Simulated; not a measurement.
Program: an electronic-structure code.

Input:

```yaml
accuracy: low
crystal:
  lattice:
    - [8.97158, -7.388932, 0.0]
    - [8.97158, 7.388932, 0.0]
    - [-1.237019, 0.0, 10.487108]
  atoms:
    - { symbol: Cs, position: [0.38512963, 0.59537901, 0.7355788] }
    - { symbol: Cs, position: [0.55331557, 0.39064883, 0.24903709] }
    - { symbol: Cs, position: [0.0384083, 0.90655992, 0.77795623] }
    - { symbol: Cs, position: [0.88708948, 0.13626836, 0.23650802] }
    - { symbol: Cs, position: [0.3437511, 0.82551043, 0.13690268] }
    - { symbol: Cs, position: [0.15372671, 0.66252847, 0.37478063] }
    - { symbol: Cs, position: [0.6318916, 0.15626521, 0.91105326] }
    - { symbol: Cs, position: [0.76840454, 0.36847291, 0.63999219] }
    - { symbol: Cs, position: [0.75820945, 0.75704307, 0.30789474] }
    - { symbol: Cs, position: [0.23642211, 0.21694134, 0.13283132] }
    - { symbol: Cs, position: [0.16012659, 0.28584935, 0.62398269] }
    - { symbol: Cs, position: [0.70009401, 0.76973936, 0.79418017] }
    - { symbol: Sn, position: [0.37195379, 0.95912371, 0.54640832] }
    - { symbol: Sn, position: [0.07218713, 0.60812297, 0.96474887] }
    - { symbol: Sn, position: [0.54779877, 0.07755832, 0.45229965] }
    - { symbol: Sn, position: [0.92392481, 0.45619969, 0.04485613] }
    - { symbol: Te, position: [0.53438222, 0.05605983, 0.17204083] }
    - { symbol: Te, position: [0.9235379, 0.45712429, 0.31988723] }
    - { symbol: Te, position: [0.40042029, 1.00928825, 0.81907118] }
    - { symbol: Te, position: [0.00250695, 0.59336305, 0.69003421] }
    - { symbol: Te, position: [0.78467418, 0.0173962, 0.54752931] }
    - { symbol: Te, position: [0.97036209, 0.24266577, 0.91800245] }
    - { symbol: Te, position: [0.13705222, 0.99494606, 0.46083555] }
    - { symbol: Te, position: [0.00061172, 0.83963057, 0.11371909] }
    - { symbol: Te, position: [0.48367319, 0.70645367, 0.48277098] }
    - { symbol: Te, position: [0.31294047, 0.5138298, 0.04392071] }
    - { symbol: Te, position: [0.43093372, 0.30951037, 0.51785114] }
    - { symbol: Te, position: [0.67535036, 0.51293225, 0.98156603] }
basis:
  ecutwfc: 420.0
kpoints:
  mp_grid: { grid: [1, 1, 1] }
hamiltonian:
  xc: pbe
  dispersion: d3bj
scf:
  occupations: { method: fermi_dirac, width: 0.05 }
  lower_state_search: "off"
  max_iter: 58
md:
  timestep: 3
  n_steps: 25
  ensemble: nve
  temperature: 800.0
  initial_velocities: maxwell_boltzmann
  seed: 769247
  friction: 0.01
```

Run as:

```bash
$ dft run input.yaml --threads 4 --pin off --max-ram 10240MiB --backend cpu --events-out ev --progress --plain --runs-dir out
```

**Question.** Does this input run?

**Answer.** The input was rejected before any iteration.

```
Error: invalid value for `md.friction`: only applies to ensemble: nvt_langevin or npt_langevin — drop it or switch ensemble
```

Run time: the PBE-D3(BJ) dynamics run behind this (28 atoms in its input) lasted 0.03 s of wall time on 4 threads of Intel Xeon Platinum 8488C (Sapphire Rapids). The host was shared with other jobs. The program was a development build.
